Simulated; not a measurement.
# CsReAs4: one candidate of a structure search

Where does this trial cell of CsReAs4 go when cell and atoms are let free?

Program: an electronic-structure code. Level of theory: DFT PBE, scalar-relativistic, plane waves, PAW. These are calculated values, not measurements.

## (1) The structure to begin with

The structure is cubic, space group F-43m (No. 216). The conventional cell has a = 8.522 Å, b = 8.522 Å, c = 8.522 Å, α = 90.00°, β = 90.00°, γ = 90.00°. Around Cs (site symmetry -43m) lie 12 As at 3.53 Å and 4 Re at 3.69 Å. Around Re (site symmetry -43m) lie 12 As at 3.53 Å and 4 Cs at 3.69 Å. As (site symmetry 3m) is surrounded by 6 As at 3.00 to 3.02 Å and 3 Re at 3.53 Å and 3 Cs at 3.53 Å.

Structure file:

```cif
data_structure
_symmetry_space_group_name_H-M 'P 1'
_symmetry_Int_Tables_number 1
_cell_length_a 6.0258
_cell_length_b 6.0258
_cell_length_c 6.0258
_cell_angle_alpha 60.000
_cell_angle_beta 60.000
_cell_angle_gamma 60.000
_cell_volume 154.71
loop_
_atom_site_label
_atom_site_type_symbol
_atom_site_fract_x
_atom_site_fract_y
_atom_site_fract_z
_atom_site_occupancy
Cs1 Cs 0.00000 0.00000 0.00000 1
Re1 Re 0.75000 0.75000 0.75000 1
As1 As 0.87351 0.37550 0.37550 1
As2 As 0.37550 0.37550 0.37550 1
As3 As 0.37550 0.87351 0.37550 1
As4 As 0.37550 0.37550 0.87351 1
```

A structure generator made this guess: species swapped into a database cell of YbCu4Ag (F-43m, No. 216), with Cs on the Yb sites, As on the Cu sites and Re on the Ag sites. Lengths come from tabulated atomic sizes and are only a guess.

## (2) A first look at the guess

input.yaml

```yaml
crystal:
  lattice:
    - [0.0, 4.26085532, 4.26085532]
    - [4.26085532, 0.0, 4.26085532]
    - [4.26085532, 4.26085532, 0.0]
  atoms:
    - { symbol: Cs, position: [0.0, 0.0, 0.0] }
    - { symbol: Re, position: [0.75, 0.75, 0.75] }
    - { symbol: As, position: [0.87351298, 0.37549567, 0.37549567] }
    - { symbol: As, position: [0.37549567, 0.37549567, 0.37549567] }
    - { symbol: As, position: [0.37549567, 0.87351298, 0.37549567] }
    - { symbol: As, position: [0.37549567, 0.37549567, 0.87351298] }
basis:
  ecutwfc: 420
kpoints:
  mp_grid: { grid: [4, 4, 4] }
hamiltonian:
  xc: pbe
scf:
  occupations: { method: gaussian, width: 0.1 }
  lower_state_search: "off"
output:
  forces: true
  stress: true
  eigenvalues: true
```

Run with:

```bash
dft run input.yaml --threads 1 --pin off --max-ram 2560MiB --backend cpu --events-out ev --progress --plain --runs-dir out
```

Log, shortened:

```text
Warning: RAYON_NUM_THREADS=1 ignored (pool sized by the plan → 1); use --threads N
[...]
Pseudopotentials: kind: paw
Pseudopotential: Cs, paw, valence charge 9, recommended cutoff 420 eV (normal), Cs.paw
Pseudopotential: Re, paw, valence charge 15, recommended cutoff 420 eV (normal), Re.paw
Pseudopotential: As, paw, valence charge 15, recommended cutoff 420 eV (normal), As.paw
Functional definition: PBE
[...]
Crystal: 6 atoms, lattice volume = 154.711 Å³
Basis set: ecut = 420 eV, 2975 PW (Γ), exchange–correlation on 90×90×90 points (8 copies of the dense FFT grid, shifted against one another)
Bands: 51, of which v1, the nominal top of the filled ones, is band 42 counted from 1 (41 counted from 0)
[...]
SCF converged after 8 iterations
Free energy (F): -35955.908013 eV
[...]
E sigma→0 (E₀):  -35955.889790 eV
Entropy (-TS):   -0.036447 eV (-6.074 meV/atom)
Fermi energy:    9.695449 eV
[...]
--- Forces (eV/Å), atoms counted from 1 ---
  atom   1  Cs     0.00000000    -0.00000000     0.00000000
  atom   2  Re    -0.00000000     0.00000000    -0.00000000
  atom   3  As     0.18752084    -0.18752084    -0.18752084
  atom   4  As     0.18752084     0.18752084     0.18752084
  atom   5  As    -0.18752084     0.18752084    -0.18752084
  atom   6  As    -0.18752084    -0.18752084     0.18752084
[...]
--- Stress (GPa, compression-positive) ---
       -6.530048       0.000000       0.000000
        0.000000      -6.530048      -0.000000
        0.000000      -0.000000      -6.530048
  P = ⅓ Tr σ = -6.5300 GPa (-65.300 kbar)
--- Band table (eV; the first three rows and the last of 8) ---
[...]
```

Wall time 4.4 s (1 thread of Arm Neoverse V2, shared host); peak memory 0.4 GiB.

From the probe: pressure -6.5 GPa, largest force 0.32 eV/Å, gap on this mesh none (metal). A cheap, loose relaxation comes first.

## (3) A loose first relaxation

input.yaml, as its differences from that of step 2:

```diff
@@ -25 +25,6 @@
   eigenvalues: true
+relax:
+  adjacent_minimum: "off"
+  f_tol: 0.04
+  max_steps: 70
+  cell: { stress_tol: 0.4 }
```

Run with:

```bash
dft run input.yaml --threads 1 --pin off --max-ram 2560MiB --backend cpu --events-out ev --progress --plain --runs-dir out
```

Log:

```text
Warning: RAYON_NUM_THREADS=1 ignored (pool sized by the plan → 1); use --threads N
Engine: dft, aarch64-unknown-linux-gnu
[... 5 set-up lines as earlier in the session ...]
  parameter kappa = 0.804
  parameter beta = 0.06672455060314922
  exchange = pbe_x(kappa = kappa, mu = beta*pi^2/3)
  correlation = pbe_c(beta = beta)
Crystal: 6 atoms, lattice volume = 154.711 Å³
Basis set: ecut = 420 eV, 2975 PW (Γ), exchange–correlation on 90×90×90 points (8 copies of the dense FFT grid, shifted against one another)
Bands: 51, of which v1, the nominal top of the filled ones, is band 42 counted from 1 (41 counted from 0)
Symmetry: 24 space group operations
Space group: F-43m (ITA 216), of the structure as read, at distance tolerance 5.4e-5 Å
k-points: 8 of 64 (time reversal used)
Non-local potential: Cs, projectors of the file, l = 0: 3, l = 1: 2, l = 2: 2, l = 3: 2
Non-local potential: Re, projectors of the file, l = 0: 3, l = 1: 2, l = 2: 2, l = 3: 1
Non-local potential: As, projectors of the file, l = 0: 2, l = 1: 2, l = 2: 3, l = 3: 1
PAW form: soft (Blöchl's): semilocal exchange-correlation on the pseudo side does not see the compensation charge
PAW one-centre angular grid: Cs, 194 points (default); XC on 64 Gauss nodes
PAW one-centre angular grid: Re, 590 points (default); XC on 64 Gauss nodes
PAW one-centre angular grid: As, 590 points (default); XC on 64 Gauss nodes
Initial density: superposition of atomic densities (neutral atoms: chi_scale 0, normalization atom), corrected by the library's trained network
Initial wavefunctions: pseudopotential atomic-orbital guess
Functional: x = pbe(κ = 0.804, μ = 0.2195149727645171), c = pbe(β = 0.06672455060314922)
SCF iter   1: F=—  HF=-35955.940169 eV  |F-HF|=—  |Δ(HF+E_count)|=         —  Δρ=1.07e-2  dr2=3.76e-1  ethr=1.77e-3  ⟨swp⟩=6.8  Hψ=1423  notcnv=0
preconditioner: auto → Kerker (q_TF=auto, 2.464 Å⁻¹)  [metal: Δε(μ)=0.044 eV  Ē_g=6.914 eV  σ=0.100 eV  W_gap=0.24  n_scr=50 (ndim 8)  ℏωp=17.4 eV  f_vac=0.000  D(μ)=7.41/eV (n_scr^D=58)]
SCF iter   2: F=—  HF=-35955.919838 eV  |F-HF|=—  |Δ(HF+E_count)|=   2.03e-2  Δρ=6.02e-3  dr2=1.30e-1  ethr=4.47e-4  ⟨swp⟩=1.0  Hψ=472  notcnv=0
SCF iter   3: F=—  HF=-35955.908391 eV  |F-HF|=—  |Δ(HF+E_count)|=   1.14e-2  Δρ=7.01e-4  dr2=1.68e-3  ethr=1.55e-4  ⟨swp⟩=2.0  Hψ=410  notcnv=0
SCF iter   4: F=—  HF=-35955.908174 eV  |F-HF|=—  |Δ(HF+E_count)|=   2.17e-4  Δρ=3.01e-4  dr2=4.56e-4  ethr=2.00e-6  ⟨swp⟩=2.0  Hψ=697  notcnv=0
SCF iter   5: F=—  HF=-35955.907975 eV  |F-HF|=—  |Δ(HF+E_count)|=   1.99e-4  Δρ=1.81e-4  dr2=1.26e-4  ethr=5.42e-7  ⟨swp⟩=2.0  Hψ=698  notcnv=0
SCF iter   6: F=—  HF=-35955.907962 eV  |F-HF|=—  |Δ(HF+E_count)|=   1.31e-5  Δρ=9.65e-5  dr2=3.25e-5  ethr=1.49e-7  ⟨swp⟩=2.0  Hψ=500  notcnv=0
SCF iter   7: F=—  HF=-35955.908013 eV  |F-HF|=—  |Δ(HF+E_count)|=   5.17e-5  Δρ=2.59e-5  dr2=2.02e-6  ethr=3.87e-8  ⟨swp⟩=1.0  Hψ=392  notcnv=0
SCF iter   8: F=-35955.908013 eV  HF=-35955.908013 eV  |F-HF|=2.68e-8  |Δ(HF+E_count)|=   3.89e-8  Δρ=3.95e-6  dr2=5.03e-8  ethr=1.19e-10  ⟨swp⟩=7.8  Hψ=1613  notcnv=0
SCF 1 converged in 8 iterations: F = -35955.908013 eV  dr2 = 5.03e-8
relax step   1: F+E_penalty+E_count = -35955.90801328 eV  Δ(F+E_penalty+E_count) = +0.000e0 eV  max|allowed force component| = 1.875e-1 eV/Å  Δτ_max = 0.0000 Å  P = -6.530 GPa  Ω = 154.711 Å³  (8 SCF iters, dr2 threshold 1.00e-7 eV, accepted)
Crystal: 6 atoms, lattice volume = 133.169 Å³
Basis set: ecut = 420 eV, 2637 PW (Γ), exchange–correlation on 90×90×90 points (8 copies of the dense FFT grid, shifted against one another)
Initial density: handed on by an earlier stage of this run
Initial wavefunctions: those handed on with the density
iter 1 solved again at ethr=5.60e-4 eV; its pass at ethr=3.10e-3 eV (dr2=4.70e-1 eV) is discarded
SCF iter   1: F=—  HF=-35956.476469 eV  |F-HF|=—  |Δ(HF+E_count)|=         —  Δρ=1.01e-2  dr2=4.66e-1  ethr=5.60e-4  ⟨swp⟩=1.0  Hψ=1885  notcnv=0
preconditioner: auto → Kerker (q_TF=auto, 2.527 Å⁻¹)  [metal: Δε(μ)=0.051 eV  Ē_g=7.468 eV  σ=0.100 eV  W_gap=0.27  n_scr=26 (ndim 8)  ℏωp=18.8 eV  f_vac=0.000  D(μ)=6.92/eV (n_scr^D=58)]
SCF iter   2: F=—  HF=-35956.448297 eV  |F-HF|=—  |Δ(HF+E_count)|=   2.82e-2  Δρ=5.82e-3  dr2=1.64e-1  ethr=5.55e-4  ⟨swp⟩=1.0  Hψ=408  notcnv=0
SCF iter   3: F=—  HF=-35956.431910 eV  |F-HF|=—  |Δ(HF+E_count)|=   1.64e-2  Δρ=6.26e-4  dr2=1.23e-3  ethr=1.95e-4  ⟨swp⟩=1.2  Hψ=410  notcnv=0
SCF iter   4: F=—  HF=-35956.431853 eV  |F-HF|=—  |Δ(HF+E_count)|=   5.70e-5  Δρ=2.25e-4  dr2=1.60e-4  ethr=1.47e-6  ⟨swp⟩=2.0  Hψ=721  notcnv=0
SCF iter   5: F=—  HF=-35956.431801 eV  |F-HF|=—  |Δ(HF+E_count)|=   5.15e-5  Δρ=1.08e-4  dr2=3.48e-5  ethr=1.91e-7  ⟨swp⟩=2.0  Hψ=688  notcnv=0
SCF iter   6: F=—  HF=-35956.431795 eV  |F-HF|=—  |Δ(HF+E_count)|=   6.67e-6  Δρ=3.88e-5  dr2=4.06e-6  ethr=4.15e-8  ⟨swp⟩=2.0  Hψ=509  notcnv=0
SCF iter   7: F=-35956.431794 eV  HF=-35956.431794 eV  |F-HF|=9.97e-8  |Δ(HF+E_count)|=   1.14e-6  Δρ=9.03e-6  dr2=2.05e-7  ethr=7.14e-10  ⟨swp⟩=6.1  Hψ=1562  notcnv=0
SCF 2 converged in 7 iterations: F = -35956.431794 eV  dr2 = 2.05e-7
relax step   2: F+E_penalty+E_count = -35956.43179350 eV  Δ(F+E_penalty+E_count) = -5.238e-1 eV  max|allowed force component| = 2.103e-1 eV/Å  Δτ_max = 0.0353 Å  P = +0.613 GPa  Ω = 133.169 Å³  energy of the carried Pulay correction = +3.286e-3 eV  (7 SCF iters, dr2 threshold 6.00e-7 eV, accepted)
Crystal: 6 atoms, lattice volume = 133.635 Å³
iter 1 solved again at ethr=2.00e-5 eV; its pass at ethr=3.10e-3 eV (dr2=1.68e-2 eV) is discarded
SCF iter   1: F=—  HF=-35956.499111 eV  |F-HF|=—  |Δ(HF+E_count)|=         —  Δρ=4.73e-3  dr2=1.34e-2  ethr=2.00e-5  ⟨swp⟩=1.9  Hψ=1598  notcnv=0
preconditioner: auto → Kerker (q_TF=auto, 2.525 Å⁻¹)  [metal: Δε(μ)=0.044 eV  Ē_g=7.549 eV  σ=0.100 eV  W_gap=0.24  n_scr=26 (ndim 8)  ℏωp=18.7 eV  f_vac=0.000  D(μ)=8.86/eV (n_scr^D=112)]
SCF iter   2: F=—  HF=-35956.498766 eV  |F-HF|=—  |Δ(HF+E_count)|=   3.45e-4  Δρ=2.75e-3  dr2=4.77e-3  ethr=1.59e-5  ⟨swp⟩=1.0  Hψ=408  notcnv=0
SCF iter   3: F=—  HF=-35956.499185 eV  |F-HF|=—  |Δ(HF+E_count)|=   4.19e-4  Δρ=3.21e-4  dr2=2.62e-4  ethr=5.67e-6  ⟨swp⟩=3.0  Hψ=730  notcnv=0
SCF iter   4: F=—  HF=-35956.499232 eV  |F-HF|=—  |Δ(HF+E_count)|=   4.77e-5  Δρ=6.95e-5  dr2=1.41e-5  ethr=3.12e-7  ⟨swp⟩=3.0  Hψ=809  notcnv=0
SCF iter   5: F=—  HF=-35956.499225 eV  |F-HF|=—  |Δ(HF+E_count)|=   7.57e-6  Δρ=3.56e-5  dr2=2.00e-6  ethr=1.68e-8  ⟨swp⟩=2.0  Hψ=692  notcnv=0
SCF iter   6: F=-35956.499225 eV  HF=-35956.499225 eV  |F-HF|=6.04e-8  |Δ(HF+E_count)|=   1.65e-7  Δρ=1.34e-5  dr2=3.10e-7  ethr=7.14e-10  ⟨swp⟩=5.6  Hψ=1520  notcnv=0
SCF 3 converged in 6 iterations: F = -35956.499225 eV  dr2 = 3.10e-7
relax step   3: F+E_penalty+E_count = -35956.49922457 eV  Δ(F+E_penalty+E_count) = -6.743e-2 eV  max|allowed force component| = 2.151e-2 eV/Å  Δτ_max = 0.0759 Å  P = +1.149 GPa  Ω = 133.635 Å³  energy of the carried Pulay correction = +3.210e-3 eV  (6 SCF iters, dr2 threshold 6.00e-7 eV, accepted)
Crystal: 6 atoms, lattice volume = 137.139 Å³
Basis set: ecut = 420 eV, 2733 PW (Γ), exchange–correlation on 90×90×90 points (8 copies of the dense FFT grid, shifted against one another)
iter 1 solved again at ethr=1.23e-5 eV; its pass at ethr=3.10e-3 eV (dr2=1.03e-2 eV) is discarded
SCF iter   1: F=—  HF=-35956.512265 eV  |F-HF|=—  |Δ(HF+E_count)|=         —  Δρ=1.96e-3  dr2=1.03e-2  ethr=1.23e-5  ⟨swp⟩=1.2  Hψ=2002  notcnv=0
preconditioner: auto → Kerker (q_TF=auto, 2.514 Å⁻¹)  [metal: Δε(μ)=0.049 eV  Ē_g=7.477 eV  σ=0.100 eV  W_gap=0.26  n_scr=26 (ndim 8)  ℏωp=18.5 eV  f_vac=0.000  D(μ)=9.21/eV (n_scr^D=112)]
SCF iter   2: F=—  HF=-35956.511614 eV  |F-HF|=—  |Δ(HF+E_count)|=   6.52e-4  Δρ=1.12e-3  dr2=3.50e-3  ethr=1.23e-5  ⟨swp⟩=1.0  Hψ=408  notcnv=0
SCF iter   3: F=—  HF=-35956.511278 eV  |F-HF|=—  |Δ(HF+E_count)|=   3.35e-4  Δρ=1.25e-4  dr2=4.57e-5  ethr=4.17e-6  ⟨swp⟩=1.1  Hψ=409  notcnv=0
SCF iter   4: F=—  HF=-35956.511334 eV  |F-HF|=—  |Δ(HF+E_count)|=   5.58e-5  Δρ=4.51e-5  dr2=6.44e-6  ethr=5.44e-8  ⟨swp⟩=2.0  Hψ=711  notcnv=0
SCF iter   5: F=—  HF=-35956.511330 eV  |F-HF|=—  |Δ(HF+E_count)|=   3.53e-6  Δρ=1.73e-5  dr2=1.07e-6  ethr=7.66e-9  ⟨swp⟩=2.0  Hψ=705  notcnv=0
SCF iter   6: F=-35956.511330 eV  HF=-35956.511330 eV  |F-HF|=1.20e-7  |Δ(HF+E_count)|=   1.78e-7  Δρ=6.38e-6  dr2=1.69e-7  ethr=7.14e-10  ⟨swp⟩=5.2  Hψ=1445  notcnv=0
SCF 4 converged in 6 iterations: F = -35956.511330 eV  dr2 = 1.69e-7
relax step   4: F+E_penalty+E_count = -35956.51133005 eV  Δ(F+E_penalty+E_count) = -1.211e-2 eV  max|allowed force component| = 3.660e-3 eV/Å  Δτ_max = 0.0207 Å  P = -0.097 GPa  Ω = 137.139 Å³  energy of the carried Pulay correction = +2.644e-3 eV  (6 SCF iters, dr2 threshold 6.00e-7 eV, accepted)
Basis set: ecut = 420 eV, 2733 PW (Γ), exchange–correlation on 80×80×80 points (8 copies of the dense FFT grid, shifted against one another)
Initial wavefunctions: pseudopotential atomic-orbital guess (no wavefunctions were taken with the density)
iter 1 solved again at ethr=2.62e-7 eV; its pass at ethr=3.10e-3 eV (dr2=2.20e-4 eV) is discarded
SCF iter   1: F=—  HF=-35956.508750 eV  |F-HF|=—  |Δ(HF+E_count)|=         —  Δρ=1.58e-4  dr2=5.28e-6  ethr=2.62e-7  ⟨swp⟩=3.0  Hψ=2357  notcnv=0
preconditioner: auto → Kerker (q_TF=auto, 2.514 Å⁻¹)  [metal: Δε(μ)=0.060 eV  Ē_g=7.476 eV  σ=0.100 eV  W_gap=0.31  n_scr=26 (ndim 8)  ℏωp=18.5 eV  f_vac=0.000  D(μ)=9.09/eV (n_scr^D=112)]
SCF iter   2: F=—  HF=-35956.508758 eV  |F-HF|=—  |Δ(HF+E_count)|=   7.40e-6  Δρ=8.51e-5  dr2=2.03e-6  ethr=6.29e-9  ⟨swp⟩=2.0  Hψ=712  notcnv=0
SCF iter   3: F=—  HF=-35956.508758 eV  |F-HF|=—  |Δ(HF+E_count)|=   5.22e-7  Δρ=2.66e-5  dr2=2.56e-7  ethr=2.42e-9  ⟨swp⟩=2.0  Hψ=549  notcnv=0
SCF iter   4: F=—  HF=-35956.508758 eV  |F-HF|=—  |Δ(HF+E_count)|=   1.00e-8  Δρ=4.38e-6  dr2=2.22e-8  ethr=3.05e-10  ⟨swp⟩=2.0  Hψ=745  notcnv=0
iter 5 did not close the SCF: its close was put off for the readings that it lacked (scf_convergence_deferred on its scf_iter line)
SCF iter   5: F=-35956.508758 eV  HF=-35956.508758 eV  |F-HF|=1.91e-9  |Δ(HF+E_count)|=   6.83e-9  Δρ=8.35e-7  dr2=2.80e-9  ethr=2.65e-11  ⟨swp⟩=3.0  Hψ=775  notcnv=0
SCF iter   6: F=-35956.508758 eV  HF=-35956.508758 eV  |F-HF|=3.13e-10  |Δ(HF+E_count)|=  7.42e-10  Δρ=3.05e-7  dr2=3.98e-10  ethr=3.33e-12  ⟨swp⟩=2.1  Hψ=1250  notcnv=0
SCF 5 converged in 6 iterations: F = -35956.508758 eV  dr2 = 3.98e-10
relax step   5: F+E_penalty+E_count = -35956.50875826 eV  Δ(F+E_penalty+E_count) = +2.572e-3 eV  max|allowed force component| = 3.564e-3 eV/Å  Δτ_max = 0.0000 Å  P = -0.100 GPa  Ω = 137.139 Å³  stress off target by 9.98e-2 GPa  SCF on the basis re-selected at this cell (its energy is not comparable with the rows above)  (6 SCF iters)
basis re-selected at this cell: Δ(F+E_penalty+E_count) = +2.572e-3 eV, ΔP = -0.003 GPa vs the last step (what re-selecting the basis moved, of the pressure what is left beyond the Pulay correction that the steps carried, after the strain that the cell walked since its last selection, with what the two solves' SCF thresholds leave and, on support functions, any second-order correction that the steps lacked; it is no measure of the basis error at this ecutwfc). The dense FFT grid was sized anew with the basis: this SCF ran on 40×40×40 points, the steps before it on 45×45×45, so part of this shift can come from that change (see relax.cell in the input reference). This SCF's stress stands 9.98e-2 GPa from its target on what of the cell is left free (relax.cell.stress_tol is 4.00e-1 GPa) and its largest allowed force component is 3.56e-3 eV/Å (relax.f_tol is 4.00e-2 eV/Å): within both
SCF converged after 6 iterations
Free energy (F): -35956.508758 eV
Harris-Foulkes:  -35956.508758 eV  (|F-HF|=3.13e-10)
Internal energy: -35956.463331 eV  (E = F + TS)
E sigma→0 (E₀):  -35956.486045 eV
Entropy (-TS):   -0.045427 eV (-7.571 meV/atom)
Fermi energy:    11.536498 eV
--- Per-component energies (eV) ---
  E_band       = -1109.920248
  E_kinetic    = 1085.646938
  E_local      = -8432.663353  (includes V_loc(G=0)·N_el)
  E_nonlocal   = -2597.414763
  E_hartree    = 4402.746657
  E_xc         = -889.875539
  E_vxc        = -740.685340  (∫ρ·V_xc dr)
  E_paw        = -21063.765166  (= ΣΔE_a)
  E_vpaw       = 769.704220  (= ΣTr[D̂ρ^β])
  E_aug_tail   = -0.000045  (compensation charges beyond the density's cutoff)
  E_ewald      = -8461.138059
  E_smearing   = -0.045427  (= −TS)
  E_closure    = -0.000000  (closes the sum)
  Σ components = -35956.508758   (vs F -35956.508758, Δ=0.00e0)
--- Forces (eV/Å), atoms counted from 1 ---
  atom   1  Cs     0.00000000    -0.00000000     0.00000000
  atom   2  Re    -0.00000000     0.00000000    -0.00000000
  atom   3  As     0.00356438    -0.00356438    -0.00356438
  atom   4  As     0.00356438     0.00356438     0.00356438
  atom   5  As    -0.00356438     0.00356438    -0.00356438
  atom   6  As    -0.00356438    -0.00356438     0.00356438
  max |Σ_I F_I| component: 2.82e-17 eV/Å
--- Stress (GPa, compression-positive) ---
       -0.099835       0.000000       0.000000
        0.000000      -0.099835      -0.000000
        0.000000      -0.000000      -0.099835
  P = ⅓ Tr σ = -0.0998 GPa (-0.998 kbar)
--- Band table (eV; the first three rows and the last of 8) ---
  k-point 0: bands = ["-68.1732", "-30.0455", "-30.0455", "-30.0455", "-24.6485", "-24.6225", "-24.6225", "-24.6225", "-24.6167", "-24.6167", "-24.5741", "-24.5741", "-24.5741", "-24.5571", "-24.5571", "-24.5571", "-24.5568", "-24.5568", "-24.5568", "-24.5454", "-24.5454", "-24.5318", "-24.5318", "-24.5318", "-9.5833", "-2.4502", "1.8963", "1.8963", "1.8963", "3.2279", "3.2279", "3.2279", "4.9264", "7.3642", "7.3642", "7.3642", "7.8839", "7.8839", "10.2877", "11.4824", "11.4824", "11.4824", "12.2755", "12.2755", "14.6331", "14.6331", "14.6331", "15.1643", "15.1643", "15.1643", "17.1953"]
  k-point 1: bands = ["-68.1732", "-30.0455", "-30.0454", "-30.0454", "-24.6453", "-24.6209", "-24.6205", "-24.6205", "-24.6133", "-24.6133", "-24.5786", "-24.5746", "-24.5746", "-24.5598", "-24.5598", "-24.5571", "-24.5570", "-24.5558", "-24.5558", "-24.5459", "-24.5459", "-24.5347", "-24.5347", "-24.5318", "-9.5718", "-2.3386", "1.0578", "1.8457", "1.8457", "3.1378", "3.1378", "3.2585", "6.0156", "7.4177", "7.5635", "7.5635", "8.6208", "8.6208", "11.0290", "11.2100", "11.2100", "11.6698", "12.0906", "12.0906", "13.1853", "13.1853", "13.5680", "14.7066", "15.5219", "15.6467", "15.6467"]
  k-point 2: bands = ["-68.1732", "-30.0455", "-30.0455", "-30.0455", "-24.6421", "-24.6196", "-24.6196", "-24.6184", "-24.6077", "-24.6077", "-24.5841", "-24.5757", "-24.5757", "-24.5632", "-24.5632", "-24.5571", "-24.5571", "-24.5545", "-24.5545", "-24.5463", "-24.5463", "-24.5376", "-24.5376", "-24.5318", "-9.5603", "-2.1919", "0.4166", "1.7975", "1.7975", "3.0533", "3.0533", "3.2755", "6.3862", "7.9083", "7.9083", "9.0956", "9.9348", "9.9348", "10.2270", "10.2270", "10.6168", "11.0121", "11.9871", "11.9871", "12.0763", "12.0763", "12.6037", "14.7843", "15.7357", "15.7357", "16.1434"]
  k-point 7: bands = ["-68.1732", "-30.0455", "-30.0455", "-30.0454", "-24.6387", "-24.6183", "-24.6172", "-24.6145", "-24.6102", "-24.6070", "-24.5823", "-24.5788", "-24.5763", "-24.5638", "-24.5623", "-24.5614", "-24.5562", "-24.5546", "-24.5540", "-24.5473", "-24.5461", "-24.5379", "-24.5371", "-24.5360", "-9.5537", "-1.8925", "-0.2557", "1.1422", "1.7415", "3.0865", "3.7872", "3.7996", "7.4197", "7.5483", "8.2236", "8.4447", "9.3053", "10.1524", "10.2201", "10.2277", "10.8956", "11.2653", "11.6238", "12.1401", "12.4111", "12.7214", "12.8131", "13.7316", "14.0602", "15.0432", "15.1002"]
--- Relaxed structure (4 steps of the walk, 4 accepted, 1 SCFs on fresh bases) ---
  F+E_penalty+E_count = -35956.50875826 eV   max|allowed force component| = 3.564e-3 eV/Å   (the final SCF, on the basis selected at the relaxed cell)
  cell:  # Å, volume = 137.1392 Å³
    - [-5.2991869142114136e-33, 4.093019773377849, 4.093019773377849]
    - [4.093019773377849, -3.413899262040045e-33, 4.093019773377849]
    - [4.093019773377849, 4.093019773377849, -3.770575304342736e-33]
  atoms:
    - { symbol: Cs, position: [3.0204250432596543e-17, 3.0000685262496296e-17, 2.979712009239603e-17] }
    - { symbol: Re, position: [0.7499999999999999, 0.7499999999999999, 0.7499999999999999] }
    - { symbol: As, position: [0.8466962717875373, 0.384434576070821, 0.3844345760708209] }
    - { symbol: As, position: [0.384434576070821, 0.384434576070821, 0.384434576070821] }
    - { symbol: As, position: [0.384434576070821, 0.8466962717875373, 0.3844345760708209] }
    - { symbol: As, position: [0.384434576070821, 0.384434576070821, 0.8466962717875373] }
```

Wall time 24 s (1 thread of Arm Neoverse V2, shared host); peak memory 0.42 GiB.

Relaxation path:

```
step  energy from step 1 (eV/cell)  largest force component (eV/Å)  pressure (GPa)  volume (Å³)
   1                        0.0000                          0.1875           -6.53       154.71
   2                       -0.5238                          0.2103            0.61       133.17
   3                       -0.5912                          0.0215            1.15       133.64
   4                       -0.6033                          0.0037           -0.10       137.14
   5                       -0.6007                          0.0036           -0.10       137.14
```

Step 1 is the start. Step 5 repeats the geometry before it on a plane-wave basis chosen anew for that cell, so its energy need not be comparable with the rows above.

Lengths and angles in the start's conventional setting:

|  | before | after | change |
| --- | --- | --- | --- |
| a (Å) | 8.522 | 8.186 | -3.9 % |
| b (Å) | 8.522 | 8.186 | -3.9 % |
| c (Å) | 8.522 | 8.186 | -3.9 % |
| volume (Å³/atom) | 25.79 | 22.86 | -11.4 % |
| shortest distance (Å) | 3.001 | 2.676 | -10.8 % |
| space group (0.01 Å) | F-43m | F-43m | same |

Forces and stress were held to the start's 24 operations: a distortion of lower symmetry was not tested.

(Part 1 of 3 ends here.)
